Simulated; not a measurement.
# C₅H₅NO: single points with varied inputs

Aim: run C₅H₅NO under a spread of inputs, and see what each costs and gives.

Method: the settings change from run to run; program: unnamed code, Gaussian basis.

## Step 1: The geometry

The structure was relaxed beforehand with PBE0-D4 in a triple-zeta def2 set.

SMILES `Oc1cccnc1`, 12 atoms, charge 0, spin multiplicity 1.

Atoms are counted from 1 here; the program's logs count them from 0.

Bond lengths: O1–C2 1.353 Å, O1–H8 0.962 Å, C2–C3 1.387 Å, C2–C7 1.392 Å, C3–C4 1.382 Å, C3–H9 1.083 Å, C4–C5 1.388 Å, C4–H10 1.084 Å, C5–N6 1.327 Å, C5–H11 1.086 Å, N6–C7 1.324 Å, C7–H12 1.090 Å. Angles: C2–O1–H8 109.4°, O1–C2–C3 118.8°, O1–C2–C7 122.8°, C3–C2–C7 118.4°, C2–C3–C4 118.1°, C2–C3–H9 119.8°, C4–C3–H9 122.1°, C3–C4–C5 119.2°, C3–C4–H10 120.5°, C5–C4–H10 120.3°, C4–C5–N6 122.8°, C4–C5–H11 120.7°, N6–C5–H11 116.5°, C5–N6–C7 118.0°, C2–C7–N6 123.4°, C2–C7–H12 119.8°, N6–C7–H12 116.8°.

## Step 2: revPBE/def2-mTZVP

This run has unrestricted orbitals, a point charge of 1.00 e beside it.

in.yaml reads:

```yaml
crystal:
  periodic: [false, false, false]
  atoms:
    - {symbol: O, position_ang: [-0.238577, -1.750993, 1.563930]}
    - {symbol: C, position_ang: [-0.113044, -0.784990, 0.625317]}
    - {symbol: C, position_ang: [0.269703, 0.487014, 1.023816]}
    - {symbol: C, position_ang: [0.394030, 1.464313, 0.054217]}
    - {symbol: C, position_ang: [0.134085, 1.141484, -1.270431]}
    - {symbol: N, position_ang: [-0.232364, -0.074516, -1.655492]}
    - {symbol: C, position_ang: [-0.351602, -1.011052, -0.727163]}
    - {symbol: H, position_ang: [-0.507722, -2.572933, 1.142759]}
    - {symbol: H, position_ang: [0.461038, 0.687540, 2.071250]}
    - {symbol: H, position_ang: [0.690749, 2.471248, 0.322588]}
    - {symbol: H, position_ang: [0.224251, 1.890168, -2.051287]}
    - {symbol: H, position_ang: [-0.653648, -2.002581, -1.065403]}
basis:
  gaussian: {orbitals: def2-mTZVP, point_charges: [{charge: 1.00, position_ang: [4.072, -0.110, -0.887]}]}
magnetization: {spin_polarized: true, initial_magnetization: 0}
hamiltonian: {xc: {name: revPBE}}
```

Command:

```sh
dft run in.yaml --threads 4 --pin off --events-out ev --progress --plain --max-ram 10444MiB
```

The program printed:

```text
Functional definition: revPBE
  name "revPBE"
  cite "Zhang & Yang, Phys. Rev. Lett. 80, 890 (1998) doi:10.1103/PhysRevLett.80.890"
  cite "Perdew, Burke & Ernzerhof, Phys. Rev. Lett. 77, 3865 (1996) doi:10.1103/PhysRevLett.77.3865"
  parameter kappa = 1.245
  parameter beta = 0.06672455060314922
  exchange = pbe_x(kappa = kappa, mu = beta*pi^2/3)
  correlation = pbe_c(beta = beta)
1430 factors; their error is unknown
mean field evaluation 1: about -8790.5425 eV, gradient 5.4e1 eV
mean field evaluation 2: about -8773.1723 eV, gradient 8.0e1 eV
mean field evaluation 4: about -8803.1049 eV, gradient 1.1e1 eV
mean field evaluation 8: about -8803.6302 eV, gradient 2.5e-1 eV
mean field evaluation 16: about -8803.5783 eV, gradient 1.3e-3 eV
mean field -8803.57833264 eV, -323.5255364449 hartree, gradient 4.4e-5 eV, S^2 0.000000; 0 other end points of the search recorded, 0 dependent functions left out
reference -8803.57838299 eV, -323.5255382951 hartree; 25, 25 occupied and 128, 128 virtual orbitals, 1430 factors
Total energy: -8803.57838299 eV, -323.5255382951 hartree
```

Wall time 1.8 s (4 threads of AMD EPYC 9B14, shared host).

⟨S²⟩ 0.000.

## Step 3: HSE06/def2-mTZVPP

Set apart from the defaults: multiplicity 3, D3(BJ) with three-body dispersion.

in.yaml: that of step 2 with these lines changed.

```diff
@@ -16,4 +16,5 @@
 basis:
-  gaussian: {orbitals: def2-mTZVP, point_charges: [{charge: 1.00, position_ang: [4.072, -0.110, -0.887]}]}
-magnetization: {spin_polarized: true, initial_magnetization: 0}
-hamiltonian: {xc: {name: revPBE}}
+  gaussian: {orbitals: def2-mTZVPP}
+magnetization: {spin_polarized: true, initial_magnetization: 2}
+hamiltonian: {xc: {name: HSE06}, dispersion: d3bjatm}
+output: {forces: true}
```

The command is unchanged.

The program printed:

```text
Functional definition: HSE06
  name "HSE06"
  cite "Heyd, Scuseria & Ernzerhof, J. Chem. Phys. 118, 8207 (2003) doi:10.1063/1.1564060"
  cite "Krukau, Vydrov, Izmaylov & Scuseria, J. Chem. Phys. 125, 224106 (2006) doi:10.1063/1.2404663"
  cite "Heyd & Scuseria, J. Chem. Phys. 120, 7274 (2004) doi:10.1063/1.1668634"
  cite "Ernzerhof & Perdew, J. Chem. Phys. 109, 3313 (1998) doi:10.1063/1.476928"
  cite "Perdew, Burke & Ernzerhof, Phys. Rev. Lett. 77, 3865 (1996) doi:10.1103/PhysRevLett.77.3865"
  parent pbe
  parameter a = 0.25
  parameter omega = 0.11/bohr
  # The whole range is PBE's own exchange, as in plane waves. The composition of these papers is wPBEh.
  exchange = pbe_x - a*pbe_x_sr(omega) + a*exact_x_sr(omega)
  correlation = pbe_c
1545 factors; integrals over basis functions are off by at most 1.1e-3 eV
110 factors; integrals over basis functions are off by at most 2.9e-7 eV
mean field evaluation 1: about -8780.5175 eV, gradient 4.8e1 eV
mean field evaluation 2: about -8747.4166 eV, gradient 8.5e1 eV
mean field evaluation 4: about -8790.9093 eV, gradient 9.1e0 eV
mean field evaluation 8: about -8791.3433 eV, gradient 3.9e-1 eV
mean field evaluation 16: about -8791.3941 eV, gradient 2.6e-1 eV
mean field evaluation 32: about -8790.3953 eV, gradient 9.8e0 eV
mean field evaluation 64: about -8791.3854 eV, gradient 6.5e-1 eV
mean field -8791.40623647 eV, -323.0782201613 hartree, gradient 7.0e-6 eV, S^2 2.028146; 8 other end points of the search recorded, 0 dependent functions left out
the calculation of the forces begins
reference -8791.40627255 eV, -323.0782214871 hartree; 26, 24 occupied and 142, 144 virtual orbitals, 1545 factors
Total energy: -8791.59809333 eV, -323.0852707707 hartree
Atom 0 at    -0.238577    -1.750993     1.563930 Å, force     0.224754     1.117408    -0.487651 eV/Å
Atom 1 at    -0.113044    -0.784990     0.625317 Å, force    -0.933114    -3.193153    -0.791757 eV/Å
Atom 2 at     0.269703     0.487014     1.023816 Å, force     1.067269     2.819245     2.528420 eV/Å
Atom 3 at     0.394030     1.464313     0.054217 Å, force     0.028211     0.375352    -0.518750 eV/Å
Atom 4 at     0.134085     1.141484    -1.270431 Å, force     1.059746     3.213736     1.703428 eV/Å
Atom 5 at    -0.232364    -0.074516    -1.655492 Å, force    -1.213905    -3.677162    -1.959391 eV/Å
Atom 6 at    -0.351602    -1.011052    -0.727163 Å, force    -0.165902    -0.470422    -0.329880 eV/Å
Atom 7 at    -0.507722    -2.572933     1.142759 Å, force    -0.071121    -0.200117    -0.144912 eV/Å
Atom 8 at     0.461038     0.687540     2.071250 Å, force    -0.009403    -0.004880    -0.061290 eV/Å
Atom 9 at     0.690749     2.471248     0.322588 Å, force     0.002549     0.007096     0.005258 eV/Å
Atom 10 at     0.224251     1.890168    -2.051287 Å, force     0.021606     0.072619     0.020766 eV/Å
Atom 11 at    -0.653648    -2.002581    -1.065403 Å, force    -0.010690    -0.059722     0.035758 eV/Å
Dipole moment:    -0.028405    -0.300261     0.371620 e Å
```

Wall time 13 s (4 threads of AMD EPYC 9B14, shared host).

Largest force 4.340 eV/Å, dipole 2.30 D, ⟨S²⟩ 2.028.

## Step 4: BLYP/aug-cc-pVDZ

Set apart from the defaults: charge +1, multiplicity 2, a grid of angular degree 23, the search for lower states set to off.

in.yaml: that of step 3 with these lines changed.

```diff
@@ -16,5 +16,7 @@
 basis:
-  gaussian: {orbitals: def2-mTZVPP}
-magnetization: {spin_polarized: true, initial_magnetization: 2}
-hamiltonian: {xc: {name: HSE06}, dispersion: d3bjatm}
+  gaussian: {orbitals: aug-cc-pVDZ, final_grid: {core_spheres: 8, valence_spheres: 7, degree: 23}}
+total_charge: 1
+magnetization: {spin_polarized: true, initial_magnetization: 1}
+hamiltonian: {xc: {name: BLYP}}
+scf: {lower_state_search: off}
 output: {forces: true}
```

The command is unchanged.

The program printed:

```text
Functional definition: BLYP
  name "BLYP"
  cite "Becke, Phys. Rev. A 38, 3098 (1988) doi:10.1103/PhysRevA.38.3098"
  cite "Lee, Yang & Parr, Phys. Rev. B 37, 785 (1988) doi:10.1103/PhysRevB.37.785"
  parameter beta = 0.0042
  parameter a = 0.04918
  parameter b = 0.132
  parameter c = 0.2533
  parameter d = 0.349
  exchange = b88_x(beta = beta)
  correlation = lyp_c(a = a, b = b, c = c, d = d)
these checks for a lower state are left out or cut short: stability, starts, cluster_reference, orbital_swaps, neighbouring_geometries, increment
1853 factors; their error is unknown
mean field evaluation 1: about -8773.4176 eV, gradient 6.2e1 eV
mean field evaluation 2: about -8714.2788 eV, gradient 1.1e2 eV
mean field evaluation 4: about -8791.4591 eV, gradient 1.6e1 eV
mean field evaluation 8: about -8789.7144 eV, gradient 2.2e1 eV
mean field evaluation 16: about -8792.3905 eV, gradient 5.4e0 eV
mean field -8792.53104984 eV, -323.1195562900 hartree, gradient 1.4e-6 eV, S^2 0.753619; 0 other end points of the search recorded, 0 dependent functions left out
the calculation of the forces begins
reference -8792.53151426 eV, -323.1195733572 hartree; 25, 24 occupied and 181, 182 virtual orbitals, 1853 factors
Total energy: -8792.53151426 eV, -323.1195733572 hartree
Atom 0 at    -0.238577    -1.750993     1.563930 Å, force     0.607084     1.263616    -0.239011 eV/Å
Atom 1 at    -0.113044    -0.784990     0.625317 Å, force    -0.467282    -0.795604     2.031863 eV/Å
Atom 2 at     0.269703     0.487014     1.023816 Å, force     0.488620     1.283382     0.741926 eV/Å
Atom 3 at     0.394030     1.464313     0.054217 Å, force     0.789448     0.201639     1.520404 eV/Å
Atom 4 at     0.134085     1.141484    -1.270431 Å, force     0.204987     0.739324    -1.229203 eV/Å
Atom 5 at    -0.232364    -0.074516    -1.655492 Å, force    -0.120736    -1.214338    -0.439222 eV/Å
Atom 6 at    -0.351602    -1.011052    -0.727163 Å, force    -0.985456    -0.913526    -2.174763 eV/Å
Atom 7 at    -0.507722    -2.572933     1.142759 Å, force    -0.422738    -1.133994    -0.236985 eV/Å
Atom 8 at     0.461038     0.687540     2.071250 Å, force     0.012082     0.141418     0.465425 eV/Å
Atom 9 at     0.690749     2.471248     0.322588 Å, force     0.025181     0.463732     0.112911 eV/Å
Atom 10 at     0.224251     1.890168    -2.051287 Å, force    -0.275818     0.436519    -0.324532 eV/Å
Atom 11 at    -0.653648    -2.002581    -1.065403 Å, force     0.144629    -0.472166    -0.228814 eV/Å
Dipole moment:    -0.004165    -0.081044     0.173381 e Å
Checks for a lower state left out: stability, starts, cluster_reference, orbital_swaps, neighbouring_geometries, increment
```

Wall time 3.2 s (4 threads of AMD EPYC 9B14, shared host).

Largest force 2.556 eV/Å, ⟨S²⟩ 0.754.

## Step 5: B2GP-PLYP/def2-TZVPP

Options: charge -1, multiplicity 2, atoms shaken by 0.08 Å.

in.yaml reads:

```yaml
crystal:
  periodic: [false, false, false]
  atoms:
    - {symbol: O, position_ang: [-0.377016, -1.836666, 1.622952]}
    - {symbol: C, position_ang: [-0.221214, -0.698381, 0.803400]}
    - {symbol: C, position_ang: [0.271870, 0.552676, 1.018598]}
    - {symbol: C, position_ang: [0.459254, 1.505397, 0.092877]}
    - {symbol: C, position_ang: [0.128144, 1.225906, -1.381156]}
    - {symbol: N, position_ang: [-0.154940, -0.125635, -1.767282]}
    - {symbol: C, position_ang: [-0.359303, -1.037467, -0.670230]}
    - {symbol: H, position_ang: [-0.545022, -2.552411, 1.269344]}
    - {symbol: H, position_ang: [0.298689, 0.701253, 2.282521]}
    - {symbol: H, position_ang: [0.732348, 2.429274, 0.271768]}
    - {symbol: H, position_ang: [0.150545, 1.887171, -2.109825]}
    - {symbol: H, position_ang: [-0.736426, -1.992795, -1.242990]}
basis:
  gaussian: {orbitals: def2-TZVPP}
total_charge: -1
magnetization: {spin_polarized: true, initial_magnetization: 1}
hamiltonian: {xc: {name: B2GP-PLYP}}
output: {forces: true}
```

Same command.

The program printed:

```text
Functional definition: B2GP-PLYP
  name "B2GP-PLYP"
  cite "Karton, Tarnopolsky, Lamère, Schatz & Martin, J. Phys. Chem. A 112, 12868 (2008) doi:10.1021/jp801805p"
  cite "Becke, Phys. Rev. A 38, 3098 (1988) doi:10.1103/PhysRevA.38.3098"
  cite "Lee, Yang & Parr, Phys. Rev. B 37, 785 (1988) doi:10.1103/PhysRevB.37.785"
  parameter a = 0.65
  parameter c = 0.36
  exchange = (1 - a)*b88_x + a*exact_x
  correlation = (1 - c)*lyp_c + c*(mp2_os + mp2_ss)
1769 factors; integrals over basis functions are off by at most 1.0e-3 eV
mean field evaluation 1: about -8774.5010 eV, gradient 2.9e1 eV
mean field evaluation 2: about -8774.7731 eV, gradient 2.9e1 eV
mean field evaluation 4: about -8778.6527 eV, gradient 4.3e0 eV
mean field evaluation 8: about -8778.7841 eV, gradient 7.7e-1 eV
mean field evaluation 16: about -8778.8081 eV, gradient 1.2e-1 eV
mean field evaluation 32: about -8778.8179 eV, gradient 6.4e-2 eV
mean field evaluation 64: about -8778.8182 eV, gradient 1.4e-2 eV
mean field -8778.83586483 eV, -322.6162675237 hartree, gradient 1.9e-6 eV, S^2 0.823614; 4 other end points of the search recorded, 0 dependent functions left out
7 core orbitals not correlated: weight in the atoms' cores, before any rotation towards them, 1.000 or more for the frozen orbitals, at most 0.000 for the correlated occupied ones
reference -8778.83599424 eV, -322.6162722794 hartree; 19, 18 occupied and 261, 262 virtual orbitals, 1769 factors
second order -39.26971999 eV of doubles, -0.00000000 eV of singles
the calculation of the forces begins
Total energy: -8792.97309343 eV, -323.1358010924 hartree
Atom 0 at    -0.377016    -1.836666     1.622952 Å, force     2.918753    12.688501     7.142420 eV/Å
Atom 1 at    -0.221214    -0.698381     0.803400 Å, force    -0.264710    -2.181023    -4.455469 eV/Å
Atom 2 at     0.271870     0.552676     1.018598 Å, force    -1.321788    -3.282260     7.497366 eV/Å
Atom 3 at     0.459254     1.505397     0.092877 Å, force    -1.457565    -1.448282    -6.325104 eV/Å
Atom 4 at     0.128144     1.225906    -1.381156 Å, force    -0.180342    -8.471230     5.210594 eV/Å
Atom 5 at    -0.154940    -0.125635    -1.767282 Å, force     0.058690     4.178937     3.623278 eV/Å
Atom 6 at    -0.359303    -1.037467    -0.670230 Å, force    -0.020688    -0.375519    -3.182444 eV/Å
Atom 7 at    -0.545022    -2.552411     1.269344 Å, force    -2.467148   -10.201793    -6.493651 eV/Å
Atom 8 at     0.298689     0.701253     2.282521 Å, force     0.471816     0.263577    -3.513853 eV/Å
Atom 9 at     0.732348     2.429274     0.271768 Å, force     1.270050     4.363269     1.343788 eV/Å
Atom 10 at     0.150545     1.887171    -2.109825 Å, force     0.367757     3.117503    -3.195445 eV/Å
Atom 11 at    -0.736426    -1.992795    -1.242990 Å, force     0.625175     1.348320     2.348520 eV/Å
Dipole moment:    -0.055347    -0.142320     0.424832 e Å
```

Wall time 70 s (4 threads of AMD EPYC 9B14, shared host); peak memory 1.6 GiB.

Largest force 14.850 eV/Å, ⟨S²⟩ 0.824.

## Step 6: MP2/def2-TZVPP

in.yaml reads:

```yaml
crystal:
  periodic: [false, false, false]
  atoms:
    - {symbol: O, position_ang: [-0.238577, -1.750993, 1.563930]}
    - {symbol: C, position_ang: [-0.113044, -0.784990, 0.625317]}
    - {symbol: C, position_ang: [0.269703, 0.487014, 1.023816]}
    - {symbol: C, position_ang: [0.394030, 1.464313, 0.054217]}
    - {symbol: C, position_ang: [0.134085, 1.141484, -1.270431]}
    - {symbol: N, position_ang: [-0.232364, -0.074516, -1.655492]}
    - {symbol: C, position_ang: [-0.351602, -1.011052, -0.727163]}
    - {symbol: H, position_ang: [-0.507722, -2.572933, 1.142759]}
    - {symbol: H, position_ang: [0.461038, 0.687540, 2.071250]}
    - {symbol: H, position_ang: [0.690749, 2.471248, 0.322588]}
    - {symbol: H, position_ang: [0.224251, 1.890168, -2.051287]}
    - {symbol: H, position_ang: [-0.653648, -2.002581, -1.065403]}
basis:
  gaussian: {orbitals: def2-TZVPP}
hamiltonian: {xc: {name: HF}}
correlation: {method: mp2}
```

The command is unchanged.

The program printed:

```text
Functional definition: HF
  name "HF"
  cite "Fock, Z. Phys. 61, 126 (1930) doi:10.1007/BF01340294"
  parent pbe
  exchange = exact_x
  correlation = 0
1770 factors; integrals over basis functions are off by at most 1.0e-3 eV
mean field evaluation 1: about -8748.4957 eV, gradient 4.1e1 eV
mean field evaluation 2: about -8748.9287 eV, gradient 4.1e1 eV
mean field evaluation 4: about -8753.1776 eV, gradient 5.3e0 eV
mean field evaluation 8: about -8753.2618 eV, gradient 3.5e-1 eV
mean field evaluation 16: about -8753.2628 eV, gradient 2.9e-6 eV
mean field -8753.26278643 eV, -321.6764742267 hartree, gradient 2.9e-6 eV, S^2 0.000000; 0 other end points of the search recorded, 0 dependent functions left out; unrestricted orbitals would lower it
7 core orbitals not correlated: weight in the atoms' cores, before any rotation towards them, 1.000 or more for the frozen orbitals, at most 0.000 for the correlated occupied ones
reference -8753.26278643 eV, -321.6764742267 hartree; 18, 18 occupied and 262, 262 virtual orbitals, 1770 factors
second order -33.07606650 eV of doubles, -0.00000000 eV of singles
Total energy: -8786.33885293 eV, -322.8919972508 hartree
```

It took 4.1 s on 4 threads of AMD EPYC 9B14, shared host; peak memory 0.87 GiB.

## Step 7: wB97X/def2-mTZVPP

This run has unrestricted orbitals, density fitting with def2-universal-jkfit, the search for lower states set to full.

in.yaml: that of step 6 with these lines changed.

```diff
@@ -16,4 +16,6 @@
 basis:
-  gaussian: {orbitals: def2-TZVPP}
-hamiltonian: {xc: {name: HF}}
-correlation: {method: mp2}
+  gaussian: {orbitals: def2-mTZVPP, fitting: {mean_field: def2-universal-jkfit}}
+magnetization: {spin_polarized: true, initial_magnetization: 0}
+hamiltonian: {xc: {name: wB97X}}
+scf: {lower_state_search: full}
+output: {forces: true}
```

The command is unchanged.

The program printed:

```text
Functional definition: wB97X
  name "wB97X"
  cite "Chai & Head-Gordon, J. Chem. Phys. 128, 084106 (2008) doi:10.1063/1.2834918"
  cite "Becke, J. Chem. Phys. 107, 8554 (1997) doi:10.1063/1.475007"
  parameter omega = 0.3/bohr
  parameter cx = 0.157706
  parameter cx1 = 0.726479
  parameter cx2 = 1.04760
  parameter cx3 = -5.70635
  parameter cx4 = 13.2794
  parameter css1 = -4.33879
  parameter css2 = 18.2308
  parameter css3 = -31.7430
  parameter css4 = 17.2901
  parameter cos1 = 2.37031
  parameter cos2 = -11.3995
  parameter cos3 = 6.58405
  parameter cos4 = -3.78132
  # The coefficients of nought are those of the uniform gas.
  exchange = spin_sum(e_x_unif_sr(omega)*poly(b97_u_x, 1 - cx, cx1, cx2, cx3, cx4)) + cx*exact_x_sr(omega)
      + exact_x_lr(omega)
  correlation = spin_sum(e_c_pw_same_spin*poly(b97_u_same, 1, css1, css2, css3, css4))
      + integral(e_c_pw_opposite_spin*poly(b97_u_opposite, 1, cos1, cos2, cos3, cos4))
619 factors; integrals over basis functions are off by at most 8.8e-1 eV
619 factors; integrals over basis functions are off by at most 5.8e-6 eV
mean field evaluation 1: about -8798.4167 eV, gradient 3.6e1 eV
mean field evaluation 2: about -8798.4137 eV, gradient 3.6e1 eV
mean field evaluation 4: about -8803.4766 eV, gradient 4.4e0 eV
mean field evaluation 8: about -8803.5554 eV, gradient 1.7e-1 eV
mean field evaluation 16: about -8803.5556 eV, gradient 1.4e-4 eV
mean field -8803.55555237 eV, -323.5246992854 hartree, gradient 7.4e-5 eV, S^2 0.000000; 0 other end points of the search recorded, 0 dependent functions left out
the calculation of the forces begins
reference -8803.55552505 eV, -323.5246982814 hartree; 25, 25 occupied and 143, 143 virtual orbitals, 619 factors
Total energy: -8803.55552505 eV, -323.5246982814 hartree
Atom 0 at    -0.238577    -1.750993     1.563930 Å, force    -0.054495    -0.284596     0.144800 eV/Å
Atom 1 at    -0.113044    -0.784990     0.625317 Å, force     0.049050     0.316206    -0.246866 eV/Å
Atom 2 at     0.269703     0.487014     1.023816 Å, force    -0.005279    -0.028550     0.015710 eV/Å
Atom 3 at     0.394030     1.464313     0.054217 Å, force     0.002189     0.008287     0.000654 eV/Å
Atom 4 at     0.134085     1.141484    -1.270431 Å, force     0.031413     0.130031    -0.017387 eV/Å
Atom 5 at    -0.232364    -0.074516    -1.655492 Å, force    -0.004716     0.011062    -0.057195 eV/Å
Atom 6 at    -0.351602    -1.011052    -0.727163 Å, force    -0.031849    -0.169503     0.091397 eV/Å
Atom 7 at    -0.507722    -2.572933     1.142759 Å, force     0.010513     0.004768     0.069578 eV/Å
Atom 8 at     0.461038     0.687540     2.071250 Å, force     0.001152    -0.001920     0.012250 eV/Å
Atom 9 at     0.690749     2.471248     0.322588 Å, force     0.001195     0.006601    -0.003962 eV/Å
Atom 10 at     0.224251     1.890168    -2.051287 Å, force    -0.002507    -0.008218    -0.002891 eV/Å
Atom 11 at    -0.653648    -2.002581    -1.065403 Å, force     0.003334     0.015832    -0.006088 eV/Å
Dipole moment:     0.013841    -0.075312     0.250872 e Å
```

Run time: 6 s. Hardware: 4 threads of AMD EPYC 9B14, shared host.

Largest force 0.404 eV/Å, dipole 1.26 D, ⟨S²⟩ 0.000.

(Part 1 of 2 ends here.)
